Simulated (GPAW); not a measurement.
# KZrO3 (Pm-3m) in GPAW: notebook

The runs below take KZrO3 through relaxation of cell and atoms, with PBEsol.

Everything below comes from runs of GPAW 26.7.0. Logs are shortened: lines on timing, memory, paths and dates and some standing lists are left out, and cuts for length are marked. The log counts tension as positive stress, the text compression.

## (1) The structure

Symmetry: Pm-3m, No. 221, cubic system. Conventional cell: a = 4.238 Å, b = 4.238 Å, c = 4.238 Å, α = 90.00°, β = 90.00°, γ = 90.00°. Zr (site symmetry m-3m) has 6 O at 2.12 Å as nearest neighbours. Around K (site symmetry m-3m) lie 12 O at 3.00 Å. O (site symmetry 4/mmm) has 2 Zr at 2.12 Å as nearest neighbours.

The cell comes from a database or a generator and needn't be the stable form of this composition.

## (2) Relaxation of cell and atoms, PBEsol, target pressure 10 GPa, at which the enthalpy is minimised

Input file run.py:

```python
from ase import Atoms
from ase.filters import FrechetCellFilter
from ase.io import write
from ase.optimize import BFGS
from ase.units import GPa
from gpaw import GPAW, PW, setup_paths

setup_paths.insert(0, '.')

atoms = Atoms(['Zr', 'K', 'O', 'O', 'O'],
              cell=[[4.238285, 0.0, 0.0],
                    [0.0, 4.238285, 0.0],
                    [0.0, 0.0, 4.238285]],
              scaled_positions=[[0.5, 0.5, 0.5],
                                [0.0, 0.0, 0.0],
                                [0.0, 0.5, 0.5],
                                [0.5, 0.0, 0.5],
                                [0.5, 0.5, 0.0]],
              pbc=True)

calc = GPAW(mode=PW(800),
            xc='PBEsol',
            kpts={'size': (6, 6, 6), 'gamma': True},
            occupations={'name': 'fermi-dirac', 'width': 0.05},
            nbands=35,
            convergence={'density': 1e-05, 'forces': 0.0001},
            maxiter=150,
            txt='gpaw.txt')
atoms.calc = calc
opt = BFGS(FrechetCellFilter(atoms, scalar_pressure=10 * GPa), trajectory='relax.traj', logfile='-')
done = opt.run(fmax=0.02, steps=60)
calc.write('gs.gpw')
write('result.traj', atoms)
print('Converged:', done)
print('Cell:', atoms.cell.cellpar().round(4))
print('Volume:', round(atoms.get_volume(), 4))
print(atoms.get_scaled_positions().round(5))
```

Potentials or basis: PAW data sets generated in the run's folder for this functional, pw.

The run is started by

```sh
$ gpaw-setup -f PBEsol K O Zr
$ OMP_NUM_THREADS=1 python run.py
```

gpaw.txt:

```text
__  _  _
 | _ |_)|_||  |
 |__||  | ||/\| - 26.7.0

Input parameters:
  mode=PW(ecut=800.0),
  convergence={'density': 1e-05, 'forces': 0.0001},
  kpts=MonkhorstPack(size=(6, 6, 6), gamma=True),
  maxiter=150,
  nbands=35,
  occupations=Occupations(name='fermi-dirac', width=0.05),
  xc=XC(name='PBEsol')

Diagonalizing LCAO Hamiltonian
Converting LCAO to pw mode
    .---------.
   /|         |
  / |         |
 *  |         |
 | O|  Zr     |
 |  .---------.
 | /  OO     /
 |/         /
 K---------*

Atoms  # Å, Bohr magnetons
|   | symbol |        x |        y |        z |    initial magnetic moments |
|---|--------|----------|----------|----------|-----------------------------|
| 0 |     Zr | 2.119143 | 2.119143 | 2.119143 | ( 0.0000,  0.0000,  0.0000) |
| 1 |      K | 0.000000 | 0.000000 | 0.000000 | ( 0.0000,  0.0000,  0.0000) |
| 2 |      O | 0.000000 | 2.119143 | 2.119143 | ( 0.0000,  0.0000,  0.0000) |
| 3 |      O | 2.119143 | 0.000000 | 2.119143 | ( 0.0000,  0.0000,  0.0000) |
| 4 |      O | 2.119143 | 2.119143 | 0.000000 | ( 0.0000,  0.0000,  0.0000) |

Unit cell  # Å
| periodic |        x |        y |        z |  lengths |    angles |
|----------|----------|----------|----------|----------|-----------|
|      yes | 4.238285 | 0.000000 | 0.000000 | 4.238285 | 90.000000 |
|      yes | 0.000000 | 4.238285 | 0.000000 | 4.238285 | 90.000000 |
|      yes | 0.000000 | 0.000000 | 4.238285 | 4.238285 | 90.000000 |

Number of symmetries: 48
Symmetry operations  # r_c * U_cc + t_c -> r_c
|    | kind |            matrix            |
|----|------|------------------------------|
|  0 |  E   |  1, 0, 0,  0, 1, 0,  0, 0, 1 |
|  1 |  σ   |  1, 0, 0,  0, 1, 0,  0, 0,-1 |
|  2 |  σ   |  1, 0, 0,  0, 0, 1,  0, 1, 0 |
|  3 |  C4  |  1, 0, 0,  0, 0, 1,  0,-1, 0 |
|  4 |  C4  |  1, 0, 0,  0, 0,-1,  0, 1, 0 |
|  5 |  σ   |  1, 0, 0,  0, 0,-1,  0,-1, 0 |
|  6 |  σ   |  1, 0, 0,  0,-1, 0,  0, 0, 1 |
|  7 |  C2  |  1, 0, 0,  0,-1, 0,  0, 0,-1 |
|  8 |  σ   |  0, 1, 0,  1, 0, 0,  0, 0, 1 |
|  9 |  C2  |  0, 1, 0,  1, 0, 0,  0, 0,-1 |
| 10 |  C3  |  0, 1, 0,  0, 0, 1,  1, 0, 0 |
| 11 |  S6  |  0, 1, 0,  0, 0, 1, -1, 0, 0 |
| 12 |  S6  |  0, 1, 0,  0, 0,-1,  1, 0, 0 |
| 13 |  C3  |  0, 1, 0,  0, 0,-1, -1, 0, 0 |
| 14 |  C4  |  0, 1, 0, -1, 0, 0,  0, 0, 1 |
| 15 |  S4  |  0, 1, 0, -1, 0, 0,  0, 0,-1 |
| 16 |  C3  |  0, 0, 1,  1, 0, 0,  0, 1, 0 |
| 17 |  S6  |  0, 0, 1,  1, 0, 0,  0,-1, 0 |
| 18 |  σ   |  0, 0, 1,  0, 1, 0,  1, 0, 0 |
| 19 |  C4  |  0, 0, 1,  0, 1, 0, -1, 0, 0 |
| 20 |  C2  |  0, 0, 1,  0,-1, 0,  1, 0, 0 |
| 21 |  S4  |  0, 0, 1,  0,-1, 0, -1, 0, 0 |
[... 241 lines left out ...]
No gap
No difference between direct/indirect transitions

Stress tensor  # eV/Ang^3
|        x |        y |        z |
|----------|----------|----------|
| 0.042965 | 0.000000 | 0.000000 |
| 0.000000 | 0.042965 | 0.000000 |
| 0.000000 | 0.000000 | 0.042965 |

Forces  # eV/Ang
|       x |       y |       z |
|---------|---------|---------|
| 0.00000 | 0.00000 | 0.00000 |  # Zr   0
| 0.00000 | 0.00000 | 0.00000 |  # K    1
| 0.00000 | 0.00000 | 0.00000 |  # O    2
| 0.00000 | 0.00000 | 0.00000 |  # O    3
| 0.00000 | 0.00000 | 0.00000 |  # O    4

Interpolating wave functions to new cell

         O    Zr
            O

              O
       K

Atoms  # Å, Bohr magnetons
|   | symbol |         x |         y |        z |    initial magnetic moments |
|---|--------|-----------|-----------|----------|-----------------------------|
| 0 |     Zr |  2.109450 |  2.109450 | 2.109450 | ( 0.0000,  0.0000,  0.0000) |
| 1 |      K |  0.000000 |  0.000000 | 0.000000 | ( 0.0000,  0.0000,  0.0000) |
| 2 |      O | -0.000000 |  2.109450 | 2.109450 | ( 0.0000,  0.0000,  0.0000) |
| 3 |      O |  2.109450 | -0.000000 | 2.109450 | ( 0.0000,  0.0000,  0.0000) |
| 4 |      O |  2.109450 |  2.109450 | 0.000000 | ( 0.0000,  0.0000,  0.0000) |

Unit cell  # Å
| periodic |         x |         y |        z |  lengths |    angles |
|----------|-----------|-----------|----------|----------|-----------|
|      yes |  4.218899 | -0.000000 | 0.000000 | 4.218899 | 90.000000 |
|      yes | -0.000000 |  4.218899 | 0.000000 | 4.218899 | 90.000000 |
|      yes |  0.000000 |  0.000000 | 4.218899 | 4.218899 | 90.000000 |

Number of symmetries: 48
Symmetry operations  # r_c * U_cc + t_c -> r_c
|    | kind |            matrix            |
|----|------|------------------------------|
|  0 |  E   |  1, 0, 0,  0, 1, 0,  0, 0, 1 |
|  1 |  σ   |  1, 0, 0,  0, 1, 0,  0, 0,-1 |
|  2 |  σ   |  1, 0, 0,  0, 0, 1,  0, 1, 0 |
|  3 |  C4  |  1, 0, 0,  0, 0, 1,  0,-1, 0 |
|  4 |  C4  |  1, 0, 0,  0, 0,-1,  0, 1, 0 |
|  5 |  σ   |  1, 0, 0,  0, 0,-1,  0,-1, 0 |
|  6 |  σ   |  1, 0, 0,  0,-1, 0,  0, 0, 1 |
|  7 |  C2  |  1, 0, 0,  0,-1, 0,  0, 0,-1 |
|  8 |  σ   |  0, 1, 0,  1, 0, 0,  0, 0, 1 |
|  9 |  C2  |  0, 1, 0,  1, 0, 0,  0, 0,-1 |
| 10 |  C3  |  0, 1, 0,  0, 0, 1,  1, 0, 0 |
| 11 |  S6  |  0, 1, 0,  0, 0, 1, -1, 0, 0 |
| 12 |  S6  |  0, 1, 0,  0, 0,-1,  1, 0, 0 |
| 13 |  C3  |  0, 1, 0,  0, 0,-1, -1, 0, 0 |
| 14 |  C4  |  0, 1, 0, -1, 0, 0,  0, 0, 1 |
| 15 |  S4  |  0, 1, 0, -1, 0, 0,  0, 0,-1 |
| 16 |  C3  |  0, 0, 1,  1, 0, 0,  0, 1, 0 |
| 17 |  S6  |  0, 0, 1,  1, 0, 0,  0,-1, 0 |
| 18 |  σ   |  0, 0, 1,  0, 1, 0,  1, 0, 0 |
| 19 |  C4  |  0, 0, 1,  0, 1, 0, -1, 0, 0 |
| 20 |  C2  |  0, 0, 1,  0,-1, 0,  1, 0, 0 |
| 21 |  S4  |  0, 0, 1,  0,-1, 0, -1, 0, 0 |
[... 260 lines left out ...]
         O    Zr
            O
              O
       K

Atoms  # Å, Bohr magnetons
|   | symbol |        x |        y |        z |    initial magnetic moments |
|---|--------|----------|----------|----------|-----------------------------|
| 0 |     Zr | 2.027150 | 2.027150 | 2.027150 | ( 0.0000,  0.0000,  0.0000) |
| 1 |      K | 0.000000 | 0.000000 | 0.000000 | ( 0.0000,  0.0000,  0.0000) |
| 2 |      O | 0.000000 | 2.027150 | 2.027150 | ( 0.0000,  0.0000,  0.0000) |
| 3 |      O | 2.027150 | 0.000000 | 2.027150 | ( 0.0000,  0.0000,  0.0000) |
| 4 |      O | 2.027150 | 2.027150 | 0.000000 | ( 0.0000,  0.0000,  0.0000) |

Unit cell  # Å
| periodic |         x |         y |        z |  lengths |    angles |
|----------|-----------|-----------|----------|----------|-----------|
|      yes |  4.054299 |  0.000000 | 0.000000 | 4.054299 | 90.000000 |
|      yes |  0.000000 |  4.054299 | 0.000000 | 4.054299 | 90.000000 |
|      yes | -0.000000 | -0.000000 | 4.054299 | 4.054299 | 90.000000 |

Number of symmetries: 48
Symmetry operations  # r_c * U_cc + t_c -> r_c
|    | kind |            matrix            |
|----|------|------------------------------|
|  0 |  E   |  1, 0, 0,  0, 1, 0,  0, 0, 1 |
|  1 |  σ   |  1, 0, 0,  0, 1, 0,  0, 0,-1 |
|  2 |  σ   |  1, 0, 0,  0, 0, 1,  0, 1, 0 |
|  3 |  C4  |  1, 0, 0,  0, 0, 1,  0,-1, 0 |
|  4 |  C4  |  1, 0, 0,  0, 0,-1,  0, 1, 0 |
|  5 |  σ   |  1, 0, 0,  0, 0,-1,  0,-1, 0 |
|  6 |  σ   |  1, 0, 0,  0,-1, 0,  0, 0, 1 |
|  7 |  C2  |  1, 0, 0,  0,-1, 0,  0, 0,-1 |
|  8 |  σ   |  0, 1, 0,  1, 0, 0,  0, 0, 1 |
|  9 |  C2  |  0, 1, 0,  1, 0, 0,  0, 0,-1 |
| 10 |  C3  |  0, 1, 0,  0, 0, 1,  1, 0, 0 |
| 11 |  S6  |  0, 1, 0,  0, 0, 1, -1, 0, 0 |
| 12 |  S6  |  0, 1, 0,  0, 0,-1,  1, 0, 0 |
| 13 |  C3  |  0, 1, 0,  0, 0,-1, -1, 0, 0 |
| 14 |  C4  |  0, 1, 0, -1, 0, 0,  0, 0, 1 |
| 15 |  S4  |  0, 1, 0, -1, 0, 0,  0, 0,-1 |
| 16 |  C3  |  0, 0, 1,  1, 0, 0,  0, 1, 0 |
| 17 |  S6  |  0, 0, 1,  1, 0, 0,  0,-1, 0 |
| 18 |  σ   |  0, 0, 1,  0, 1, 0,  1, 0, 0 |
| 19 |  C4  |  0, 0, 1,  0, 1, 0, -1, 0, 0 |
| 20 |  C2  |  0, 0, 1,  0,-1, 0,  1, 0, 0 |
| 21 |  S4  |  0, 0, 1,  0,-1, 0, -1, 0, 0 |
[... 222 lines left out ...]
|          9 |        -6.278 |     2.000 |
|         10 |        -6.278 |     2.000 |
|         11 |         2.875 |     2.000 |
|         12 |         2.875 |     2.000 |
|         13 |         2.875 |     2.000 |
|         14 |         3.501 |     2.000 |
[... 8 lines left out ...]
|         23 |        10.943 |     0.000 |
|         24 |        12.268 |     0.000 |
|        ... |               |           |
|         34 |        21.878 |     0.000 |

No gap
No difference between direct/indirect transitions

Stress tensor  # eV/Ang^3
|         x |         y |         z |
|-----------|-----------|-----------|
| -0.076195 |  0.000000 |  0.000000 |
|  0.000000 | -0.076195 |  0.000000 |
|  0.000000 |  0.000000 | -0.076195 |

Forces  # eV/Ang
|        x |        y |        z |
|----------|----------|----------|
|  0.00000 | -0.00000 |  0.00000 |  # Zr   0
| -0.00000 |  0.00000 |  0.00000 |  # K    1
| -0.00000 |  0.00000 |  0.00000 |  # O    2
|  0.00000 | -0.00000 |  0.00000 |  # O    3
|  0.00000 | -0.00000 | -0.00000 |  # O    4

Interpolating wave functions to new cell

         O    Zr
            O
              O
       K

Atoms  # Å, Bohr magnetons
|   | symbol |        x |        y |        z |    initial magnetic moments |
|---|--------|----------|----------|----------|-----------------------------|
| 0 |     Zr | 2.036302 | 2.036302 | 2.036302 | ( 0.0000,  0.0000,  0.0000) |
| 1 |      K | 0.000000 | 0.000000 | 0.000000 | ( 0.0000,  0.0000,  0.0000) |
| 2 |      O | 0.000000 | 2.036302 | 2.036302 | ( 0.0000,  0.0000,  0.0000) |
| 3 |      O | 2.036302 | 0.000000 | 2.036302 | ( 0.0000,  0.0000,  0.0000) |
| 4 |      O | 2.036302 | 2.036302 | 0.000000 | ( 0.0000,  0.0000,  0.0000) |

Unit cell  # Å
| periodic |        x |        y |         z |  lengths |    angles |
|----------|----------|----------|-----------|----------|-----------|
|      yes | 4.072605 | 0.000000 | -0.000000 | 4.072605 | 90.000000 |
|      yes | 0.000000 | 4.072605 | -0.000000 | 4.072605 | 90.000000 |
|      yes | 0.000000 | 0.000000 |  4.072605 | 4.072605 | 90.000000 |

Number of symmetries: 48
Symmetry operations  # r_c * U_cc + t_c -> r_c
|    | kind |            matrix            |
|----|------|------------------------------|
|  0 |  E   |  1, 0, 0,  0, 1, 0,  0, 0, 1 |
|  1 |  σ   |  1, 0, 0,  0, 1, 0,  0, 0,-1 |
|  2 |  σ   |  1, 0, 0,  0, 0, 1,  0, 1, 0 |
|  3 |  C4  |  1, 0, 0,  0, 0, 1,  0,-1, 0 |
|  4 |  C4  |  1, 0, 0,  0, 0,-1,  0, 1, 0 |
|  5 |  σ   |  1, 0, 0,  0, 0,-1,  0,-1, 0 |
|  6 |  σ   |  1, 0, 0,  0,-1, 0,  0, 0, 1 |
|  7 |  C2  |  1, 0, 0,  0,-1, 0,  0, 0,-1 |
|  8 |  σ   |  0, 1, 0,  1, 0, 0,  0, 0, 1 |
|  9 |  C2  |  0, 1, 0,  1, 0, 0,  0, 0,-1 |
| 10 |  C3  |  0, 1, 0,  0, 0, 1,  1, 0, 0 |
| 11 |  S6  |  0, 1, 0,  0, 0, 1, -1, 0, 0 |
| 12 |  S6  |  0, 1, 0,  0, 0,-1,  1, 0, 0 |
| 13 |  C3  |  0, 1, 0,  0, 0,-1, -1, 0, 0 |
| 14 |  C4  |  0, 1, 0, -1, 0, 0,  0, 0, 1 |
| 15 |  S4  |  0, 1, 0, -1, 0, 0,  0, 0,-1 |
| 16 |  C3  |  0, 0, 1,  1, 0, 0,  0, 1, 0 |
| 17 |  S6  |  0, 0, 1,  1, 0, 0,  0,-1, 0 |
| 18 |  σ   |  0, 0, 1,  0, 1, 0,  1, 0, 0 |
| 19 |  C4  |  0, 0, 1,  0, 1, 0, -1, 0, 0 |
| 20 |  C2  |  0, 0, 1,  0,-1, 0,  1, 0, 0 |
| 21 |  S4  |  0, 0, 1,  0,-1, 0, -1, 0, 0 |
[... 220 lines left out ...]
|         12 |         2.742 |     2.000 |
|         13 |         2.742 |     2.000 |
|         14 |         3.393 |     2.000 |
|         15 |         3.393 |     2.000 |
|         16 |         3.393 |     2.000 |
|         17 |         4.065 |     1.040 |
[... 8 lines left out ...]
|         26 |        12.878 |     0.000 |
|         27 |        12.878 |     0.000 |
|        ... |               |           |
|         34 |        21.485 |     0.000 |

No gap
No difference between direct/indirect transitions

Stress tensor  # eV/Ang^3
|         x |         y |         z |
|-----------|-----------|-----------|
| -0.061469 |  0.000000 |  0.000000 |
|  0.000000 | -0.061469 |  0.000000 |
|  0.000000 |  0.000000 | -0.061469 |

Forces  # eV/Ang
|        x |        y |        z |
|----------|----------|----------|
|  0.00000 | -0.00000 |  0.00000 |  # Zr   0
|  0.00000 |  0.00000 | -0.00000 |  # K    1
|  0.00000 |  0.00000 |  0.00000 |  # O    2
|  0.00000 |  0.00000 | -0.00000 |  # O    3
| -0.00000 | -0.00000 |  0.00000 |  # O    4

# Writing to gs.gpw (mode='')
```

Wall time 2.3 min (1 thread of Arm Neoverse V2, shared host); peak memory 0.28 GiB.

Results:

```yaml
Free_energy: -37.8543 eV
Relaxed_volume: 13.51 Å³/atom
Relaxed_cell: a = 4.073 Å, b = 4.073 Å, c = 4.073 Å, α = 90.00°, β = 90.00°, γ = 90.00°
Space_group_after_relaxing_to_0.05_Å: Pm-3m (No. 221)
Energy_change_on_relaxing_the_enthalpy_is_what_falls: +9.1 meV/atom
Ionic_steps: 4
Pressure_after_relaxing: 9.8 GPa
Band_gap_on_the_k_mesh: none (metal or under the smearing width)
```

Step by step:
```tsv
step	energy change (eV)	largest force (eV/Å)	pressure (GPa)	volume (Å³)
1	0.0000	0.0000	-6.88	76.13
2	-0.0390	0.0000	-5.35	75.09
3	0.1096	0.0000	12.21	66.64
4	0.0455	0.0000	9.85	67.55
```

Final structure:
```yaml
crystal:
  lattice:
    - [4.07260, 0.00000, 0.00000]
    - [0.00000, 4.07260, 0.00000]
    - [0.00000, 0.00000, 4.07260]
  atoms:
    - { symbol: Zr, position: [0.50000, 0.50000, 0.50000] }
    - { symbol: K, position: [0.00000, 0.00000, 0.00000] }
    - { symbol: O, position: [0.00000, 0.50000, 0.50000] }
    - { symbol: O, position: [0.50000, 0.00000, 0.50000] }
    - { symbol: O, position: [0.50000, 0.50000, 0.00000] }
```

Caveat: the real-space grid changes only in steps as the cell moves; an odd number of electrons without spin polarisation forces a metal; a magnetic or distorted state may lie lower.

## (3) Relaxation of cell and atoms, PBEsol, target pressure 20 GPa, at which the enthalpy is minimised

Edit run.py of step 2 so:

```diff
@@ -29,3 +29,3 @@
 atoms.calc = calc
-opt = BFGS(FrechetCellFilter(atoms, scalar_pressure=10 * GPa), trajectory='relax.traj', logfile='-')
+opt = BFGS(FrechetCellFilter(atoms, scalar_pressure=20 * GPa), trajectory='relax.traj', logfile='-')
 done = opt.run(fmax=0.02, steps=60)
```

Potentials or basis: PAW data sets generated in the run's folder for this functional, pw.

The run is started by

```sh
$ gpaw-setup -f PBEsol K O Zr
$ OMP_NUM_THREADS=1 python run.py
```

Run time: 2.9 min. Hardware: 1 thread of Arm Neoverse V2, shared host; peak memory 0.32 GiB.

The run converged. Its results:

```
Free energy                                            : -37.5178 eV
Relaxed volume                                         : 12.79 Å³/atom
Relaxed cell                                           : a = 3.998 Å, b = 3.998 Å, c = 3.998 Å, α = 90.00°, β = 90.00°, γ = 90.00°
Space group after relaxing (to 0.05 Å)                 : Pm-3m (No. 221)
Energy change on relaxing (the enthalpy is what falls) : +77.3 meV/atom
Ionic steps                                            : 5
Pressure after relaxing                                : 20.0 GPa
Band gap on the k mesh                                 : none (metal or under the smearing width)
```

Step by step:
| step | energy change (eV) | largest force (eV/Å) | pressure (GPa) | volume (Å³) |
| --- | --- | --- | --- | --- |
| 1 | 0.0000 | 0.0000 | -6.88 | 76.13 |
| 2 | -0.0571 | 0.0000 | -4.39 | 74.48 |
| 3 | 0.1579 | 0.0000 | 13.78 | 66.06 |
| 4 | 0.4044 | 0.0000 | 20.43 | 63.79 |
| 5 | 0.3864 | 0.0000 | 20.00 | 63.93 |

Final structure:
```yaml
crystal:
  lattice:
    - [3.99847, 0.00000, 0.00000]
    - [0.00000, 3.99847, 0.00000]
    - [0.00000, 0.00000, 3.99847]
  atoms:
    - { symbol: Zr, position: [0.50000, 0.50000, 0.50000] }
    - { symbol: K, position: [0.00000, 0.00000, 0.00000] }
    - { symbol: O, position: [0.00000, 0.50000, 0.50000] }
    - { symbol: O, position: [0.50000, 0.00000, 0.50000] }
    - { symbol: O, position: [0.50000, 0.50000, 0.00000] }
```

Levels at points of the mesh, in eV from the Fermi level:
```tsv
k point	band 17	band 18	band 19	band 20	band 21	band 22
(0.00, 0.00, 0.00)	-0.77	0.05	0.05	0.05	4.31	4.31
(0.50, 0.00, 0.00)	-1.36	-1.23	-0.05	-0.05	4.57	6.94
(0.50, 0.50, 0.00)	-1.08	-1.08	-0.23	0.26	6.97	6.97
(0.50, 0.50, 0.50)	-3.19	0.30	0.30	0.30	8.56	8.56
```

Caveat: the real-space grid changes only in steps as the cell moves; the volume moved by over 15 % at a fixed basis, so the end points are rough; an odd number of electrons without spin polarisation forces a metal; a magnetic or distorted state may lie lower.

(Part 1 of 2 ends here.)
